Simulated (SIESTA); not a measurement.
The system is YCuF5.

```xyz
7
Lattice="-2.1161 3.4755 4.0333 2.1161 -3.4755 4.0333 2.1161 3.4755 -4.0333" Properties=species:S:1:pos:R:3 pbc="T T T"
Y     0.0000    0.0000    4.0333
Cu    0.0000    0.0000    0.0000
F     0.0000    3.4755    0.0000
F     0.0000    0.0000    6.2463
F     0.0000    0.0000    1.8203
F     2.1161    1.2991    0.0000
F     0.0000    2.1764    4.0333
```

The cell comes from a database or a generator and needn't be the stable form of this composition.

| Property | Result |
| --- | --- |
| Program | SIESTA 5.4.2 |
| Task | single point |
| Functional | PBE |
| Potentials or basis | PseudoDojo 0.4 standard (PBE files) |
| Basis | DZP (energy shift 0.003 Ry; two zetas on semicore shells) |
| Grid cutoff | 800 Ry |
| Energy shift | 0.003 Ry |
| k mesh | 7 × 7 × 7 |
| Occupations | fermi-dirac, width 0.05 eV |
| Spin | no spin polarisation |

On this cell: pressure 1.5 GPa; largest force 0.256 eV/Å; band gap on the k mesh none (metal or under the smearing width).

The same run follows on a disturbed copy (atoms moved at random, drawn with an rms of 0.05 Å):

```
CELL_PARAMETERS angstrom
-2.11615 3.47550 4.03327
2.11615 -3.47550 4.03327
2.11615 3.47550 -4.03327
ATOMIC_POSITIONS crystal
Y 0.50486 0.50582 0.00272
Cu 0.99872 0.01205 0.99794
F 0.49190 0.99132 0.49282
F 0.78406 0.77139 0.00490
F 0.22822 0.21313 0.98652
F 0.19287 0.51042 0.69786
F 0.81105 0.50652 0.31686
```

Task: What changes?

Result: The energy (extrapolated to zero smearing) moves by +8.5 meV/atom; pressure 1.9 GPa; largest force 1.151 eV/Å; band gap on the k mesh none (metal or under the smearing width).

Forces on the atoms (eV/Å):
```
Y   -0.412 -0.274 -0.044
Cu  -0.065  0.219 -1.128
F    0.463  0.049 -0.030
F    0.068 -0.103  0.517
F    0.068 -0.043  0.628
F   -0.061 -0.464  0.048
F   -0.061  0.618  0.008
```

Stress tensor (GPa, compression positive):
```
 1.40  0.03 -0.11
 0.03  1.93  0.04
-0.11  0.04  2.38
```

Caveats: short orbitals over semicore shells can move pressures by several GPa; the basis of atomic orbitals isn't converged, which shifts pressures, moduli and gaps; an odd number of electrons without spin polarisation forces a metal; a magnetic or distorted state may lie lower; the run has no spin polarisation; semilocal functionals often make such compounds metallic where correlation or magnetic order opens a gap, which also shifts bond lengths.

Timing: of two timed runs behind this (PBE single point; inputs of 7 atoms), the shorter took 2.7 min of wall time and the longer 2.8 min, on one thread of Arm Neoverse V2. Launch command: `siesta YCuF5.fdf > YCuF5.out 2>&1`. The hosts were shared, so the times are rough.
